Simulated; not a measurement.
# NbSb2: bonding charge in real space, part 2 of 2

Aim: see in NbSb2 how the density differs from that of free atoms, which states sit where, how the density follows a moved atom and how compression changes the bonding charge. The geometry is as listed and is not relaxed.

DFT PBE, scalar-relativistic, plane waves, PAW. Earlier steps stand in the parts before.

## Step 6: The cell at 85 % of its volume

Fractional coordinates and the k mesh are kept.

File input.yaml:

```yaml
crystal:
  lattice:
    - [0.0, -3.4403835106, 0.0]
    - [-4.8495397403, -1.7201917553, 0.0]
    - [-0.8943977716, -1.7201917553, -6.8312191758]
  atoms:
    - { symbol: Nb, position: [0.843, 0.618, 0.696] }
    - { symbol: Nb, position: [0.157, 0.382, 0.304] }
    - { symbol: Sb, position: [0.142, 0.743, 0.973] }
    - { symbol: Sb, position: [0.858, 0.257, 0.027] }
    - { symbol: Sb, position: [0.596, 0.201, 0.607] }
    - { symbol: Sb, position: [0.404, 0.799, 0.393] }
basis:
  ecutwfc: 420
  fft_grid_basis: typed
kpoints:
  mp_grid: { grid: [10, 10, 10] }
hamiltonian:
  xc: pbe
  pseudopotentials: { kind: paw }
scf:
  occupations: { method: gaussian, width: 0.05 }
output:
  forces: true
  stress: true
  eigenvalues: true
  bader: true
  write_density: true
  volumetric_format: npy
  elf: true
```

Command:

```
> dft run input.yaml --threads 2 --pin off --max-ram 4096MiB --backend cpu --events-out ev --progress --plain --runs-dir out
```

Standard output:

```text
Warning: RAYON_NUM_THREADS=2 ignored (pool sized by the plan → 2); use --threads N
Engine: dft, x86_64-unknown-linux-gnu
Pseudopotentials: kind: paw
Pseudopotential: Nb, paw, valence charge 13, recommended cutoff 420 eV (normal), Nb.paw
Pseudopotential: Sb, paw, valence charge 15, recommended cutoff 420 eV (normal), Sb.paw
Functional definition: PBE
  parameter kappa = 0.804
  parameter beta = 0.06672455060314922
  exchange = pbe_x(kappa = kappa, mu = beta*pi^2/3)
  correlation = pbe_c(beta = beta)
Crystal: 6 atoms, lattice volume = 113.974 Å³
Basis set: ecut = 420 eV, 2235 PW (Γ), exchange–correlation on 48×72×96 points (8 copies of the dense FFT grid, shifted against one another)
Bands: 52, of which v1, the nominal top of the filled ones, is band 43 counted from 1 (42 counted from 0)
Symmetry: 4 space group operations
Space group: C2/m (ITA 12), of the structure as read, at distance tolerance 4.8e-5 Å
k-points: 282 of 1000
Non-local potential: Nb, projectors of the file, l = 0: 3, l = 1: 2, l = 2: 2, l = 3: 1
Non-local potential: Sb, projectors of the file, l = 0: 2, l = 1: 2, l = 2: 2, l = 3: 2
PAW form: soft (Blöchl's): semilocal exchange-correlation on the pseudo side does not see the compensation charge
PAW one-centre angular grid: Nb, 590 points (default); XC on 64 Gauss nodes
PAW one-centre angular grid: Sb, 590 points (default); XC on 64 Gauss nodes
Initial density: superposition of atomic densities (neutral atoms: chi_scale 0, normalization atom), corrected by the library's trained network
Initial wavefunctions: pseudopotential atomic-orbital guess
Functional: x = pbe(κ = 0.804, μ = 0.2195149727645171), c = pbe(β = 0.06672455060314922)
SCF iter   1: F=—  HF=-35041.987002 eV  |F-HF|=—  |Δ(HF+E_count)|=         —  Δρ=5.56e-3  dr2=4.06e-2  ethr=1.77e-3  ⟨swp⟩=6.8  Hψ=59046  notcnv=0  defer=92
preconditioner: auto → Kerker (q_TF=auto, 2.603 Å⁻¹)  [metal: Δε(μ)=0.019 eV  Ē_g=23.334 eV  σ=0.050 eV  W_gap=0.22  n_scr=30 (ndim 8)  ℏωp=31.5 eV  f_vac=0.000  D(μ)=1.01/eV (n_scr^D=2)]
SCF iter   2: F=—  HF=-35041.986692 eV  |F-HF|=—  |Δ(HF+E_count)|=   3.10e-4  Δρ=3.24e-3  dr2=1.62e-2  ethr=4.72e-5  ⟨swp⟩=1.4  Hψ=17189  notcnv=0  defer=330
SCF iter   3: F=—  HF=-35041.986178 eV  |F-HF|=—  |Δ(HF+E_count)|=   5.13e-4  Δρ=4.03e-4  dr2=5.41e-4  ethr=1.88e-5  ⟨swp⟩=2.0  Hψ=16570  notcnv=0  defer=330
SCF iter   4: F=—  HF=-35041.986090 eV  |F-HF|=—  |Δ(HF+E_count)|=   8.87e-5  Δρ=1.45e-4  dr2=5.51e-5  ethr=6.29e-7  ⟨swp⟩=2.0  Hψ=18038  notcnv=0  defer=330
SCF iter   5: F=—  HF=-35041.986073 eV  |F-HF|=—  |Δ(HF+E_count)|=   1.62e-5  Δρ=5.59e-5  dr2=8.79e-6  ethr=6.41e-8  ⟨swp⟩=2.1  Hψ=18085  notcnv=0  defer=330
SCF iter   6: F=—  HF=-35041.986072 eV  |F-HF|=—  |Δ(HF+E_count)|=   9.47e-7  Δρ=1.49e-5  dr2=5.36e-7  ethr=1.02e-8  ⟨swp⟩=2.0  Hψ=16915  notcnv=0  defer=330
SCF iter   7: F=-35041.986072 eV  HF=-35041.986072 eV  |F-HF|=8.69e-9  |Δ(HF+E_count)|=   2.99e-8  Δρ=4.08e-6  dr2=2.77e-8  ethr=1.16e-10  ⟨swp⟩=10.3  Hψ=59467  notcnv=0
SCF 1 converged in 7 iterations: F = -35041.986072 eV  dr2 = 2.77e-8
SCF converged after 7 iterations
Free energy (F): -35041.986072 eV
Harris-Foulkes:  -35041.986072 eV  (|F-HF|=8.69e-9)
Internal energy: -35041.984786 eV  (E = F + TS)
E sigma→0 (E₀):  -35041.985429 eV
Entropy (-TS):   -0.001286 eV (-0.214 meV/atom)
Fermi energy:    17.412128 eV
--- Per-component energies (eV) ---
  E_band       = -393.298457
  E_kinetic    = 1653.525467
  E_local      = -6384.329186  (includes V_loc(G=0)·N_el)
  E_nonlocal   = 1700.576842
  E_hartree    = 2839.359022
  E_xc         = -919.228642
  E_vxc        = -830.943183  (∫ρ·V_xc dr)
  E_paw        = -24459.425329  (= ΣΔE_a)
  E_vpaw       = -2210.852220  (= ΣTr[D̂ρ^β])
  E_aug_tail   = 0.000008  (compensation charges beyond the density's cutoff)
  E_ewald      = -9472.462969
  E_smearing   = -0.001286  (= −TS)
  E_closure    = -0.000000  (closes the sum)
  Σ components = -35041.986072   (vs F -35041.986072, Δ=0.00e0)
--- Forces (eV/Å), atoms counted from 1 ---
  atom   1  Nb     0.09395192     0.00000000     0.82746422
  atom   2  Nb    -0.09395192     0.00000000    -0.82746422
  atom   3  Sb     0.10450288     0.00000000     0.50634158
  atom   4  Sb    -0.10450288     0.00000000    -0.50634158
  atom   5  Sb     0.68190489     0.00000000    -1.17161298
  atom   6  Sb    -0.68190489     0.00000000     1.17161298
  max |Σ_I F_I| component: 0.00e0 eV/Å
--- Stress (GPa, compression-positive) ---
       36.173564       0.000000      -1.368611
        0.000000      26.906237       0.000000
       -1.368611       0.000000      33.446772
  P = ⅓ Tr σ = 32.1755 GPa (321.755 kbar)
--- Band table (eV; the first three rows and the last of 282) ---
  k-point 0: bands = ["-37.1597", "-37.1334", "-13.5492", "-13.5020", "-13.3993", "-13.3698", "-13.3238", "-13.2714", "-11.9049", "-11.6804", "-11.6608", "-11.6430", "-11.5894", "-11.5705", "-11.5450", "-11.5181", "-11.5077", "-11.4700", "-11.4519", "-11.4388", "-11.4188", "-11.4097", "-11.4042", "-11.3881", "-11.3850", "-11.3792", "-11.3631", "-11.3098", "3.7069", "6.1595", "7.9881", "10.0600", "10.9114", "12.1837", "12.5073", "14.4783", "15.3617", "15.5443", "15.5519", "15.5914", "16.4164", "16.6676", "17.2115", "17.9353", "19.2588", "20.2118", "20.3552", "20.8358", "21.0147", "21.1537", "22.4189", "22.5080"]
  k-point 1: bands = ["-37.1597", "-37.1335", "-13.5529", "-13.4986", "-13.4005", "-13.3691", "-13.3247", "-13.2695", "-11.9048", "-11.6805", "-11.6602", "-11.6427", "-11.5896", "-11.5706", "-11.5437", "-11.5175", "-11.5077", "-11.4697", "-11.4520", "-11.4398", "-11.4189", "-11.4100", "-11.4054", "-11.3871", "-11.3855", "-11.3803", "-11.3633", "-11.3096", "3.7393", "6.0428", "8.0712", "10.0665", "10.9467", "12.2058", "12.5167", "14.5122", "15.2391", "15.4409", "15.5236", "15.7339", "16.4415", "16.6170", "17.1450", "18.0025", "19.3146", "20.0663", "20.3158", "20.8024", "21.0791", "21.1759", "22.4332", "22.4554"]
  k-point 2: bands = ["-37.1596", "-37.1336", "-13.5611", "-13.4911", "-13.4037", "-13.3670", "-13.3271", "-13.2647", "-11.9046", "-11.6808", "-11.6585", "-11.6417", "-11.5902", "-11.5706", "-11.5402", "-11.5161", "-11.5078", "-11.4687", "-11.4523", "-11.4425", "-11.4192", "-11.4110", "-11.4081", "-11.3867", "-11.3850", "-11.3829", "-11.3636", "-11.3093", "3.8339", "5.7633", "8.2464", "10.0801", "11.0679", "12.2445", "12.5559", "14.6166", "14.9011", "15.3638", "15.4754", "15.8554", "16.5190", "16.5701", "16.9587", "18.1087", "19.4617", "19.7928", "20.2283", "20.7311", "21.1738", "21.1812", "22.2874", "22.5113"]
  k-point 281: bands = ["-37.1465", "-37.1214", "-13.5862", "-13.5325", "-13.5200", "-13.4667", "-13.4231", "-13.2732", "-11.9262", "-11.7389", "-11.6845", "-11.5996", "-11.5421", "-11.5362", "-11.5176", "-11.5035", "-11.4796", "-11.4640", "-11.4524", "-11.4191", "-11.4004", "-11.3891", "-11.3846", "-11.3818", "-11.3694", "-11.3568", "-11.3386", "-11.3209", "6.5580", "7.3454", "8.3033", "8.5869", "11.1402", "11.3903", "12.5627", "13.6049", "14.2680", "14.4906", "14.5731", "15.0891", "15.4133", "15.5762", "16.4050", "18.3711", "19.0708", "19.3801", "19.8709", "20.2562", "20.4792", "20.8824", "22.2180", "22.4140"]
--- Bader charges: 6 sites ---
  site symbol  charge [e]  shift [e]
     0     Nb      0.7148     0.0006
     1     Nb      0.7148     0.0006
     2     Sb     -0.2458     0.0004
     3     Sb     -0.2458     0.0004
     4     Sb     -0.4690     0.0002
     5     Sb     -0.4690     0.0002
  estimated error of the sums over rays = 8.4e-4 e
```

It took 73 s on 2 threads of Intel Xeon at 2.70GHz, shared host; peak memory 1.2 GiB.

Deformation density at this volume.

Deformation density in a lattice plane of the grid's cell (edges 5.15 and 7.10 Å, at 0.142 of the third edge), which holds Nb and Sb.

Values in 10⁻³ e/Å³, 12 rows by 8 columns:
```
 24.90  -9.97 -20.77  -3.51  -4.58 -40.30  12.08 -44.21
-26.77 -15.64  13.55  24.48   5.61  53.43  27.36 -23.98
-26.89 -22.79   9.75  22.58 -37.83  -9.01  31.68  -1.87
-24.85 -24.45  10.92  34.60 -25.14 -66.37   3.98   0.92
-21.89 -15.39  29.10  55.94   8.57   2.40  51.51  11.61
-10.27   1.12  12.35  38.84  43.88  51.88  41.44 -11.86
 17.92  32.61 -71.88 -85.80  -9.85  58.25  -3.10 -45.67
 26.73  36.71 -79.61  -6.86 -91.27  13.89   8.73 -33.76
  4.64  17.54 -76.67   7.55 -53.07  -9.78   9.44 -19.56
-12.62  19.98  53.61 -26.71  19.47  84.83  21.28 -15.05
  6.53 -15.81  33.88  46.29  54.59  35.41 -23.41  -4.96
 66.25 -24.60 -38.92  -5.30  -9.47 -45.88  88.13 -28.78
```
Columns run along the first of these edges and rows up along the second, over one cell in 8 and 12 even steps from the bottom left corner. Atoms in the plane (fractional): Nb at (0.38, 0.30), Sb at (0.74, 0.97).

*Describe the bonding charge.*

- Sb–Sb (2.57 Å): Δρ is +0.12 e/Å³ at the midpoint, where it peaks: charge gathers in the bond, as in covalent bonding.
- Nb–Sb (2.69 Å): Δρ is +0.11 e/Å³ at the midpoint, where it peaks: charge gathers in the bond, as in covalent bonding.
- Nb–Sb (2.76 Å): Δρ is +0.06 e/Å³ at the midpoint.
- Outside the cores the largest gain is 0.12 e/Å³, 1.3 Å from an Sb nucleus, and the largest loss 0.08 e/Å³, at the edge of the Nb core regions.
- The rearranged charge, half the integral of |Δρ|, is about 0.27 e an atom.
- Bader charges: Nb +0.71 and Sb −0.47 to −0.25 e.

## Step 7: Results

This closing draws on all 2 parts.

```
                          quantity                                                            value
                   gap on the mesh                                                     none (metal)
                          pressure                                                          3.8 GPa
                     Bader charges                                    Nb +0.82, Sb -0.53 to -0.30 e
     the states at the Fermi level                                    Nb 4d (70 %) and Sb 5p (25 %)
stiffness against the shift of Sb6                                                        7.1 eV/Å²
                    at 85 % volume  32.2 GPa, gap none (metal), Bader Nb +0.71, Sb -0.47 to -0.25 e
```

**Reading.** Sb–Sb goes from 2.71 to 2.57 Å with the volume, and the deformation density at its midpoint from +0.1 to +0.12 e/Å³. Spin-orbit coupling is left out for Sb.
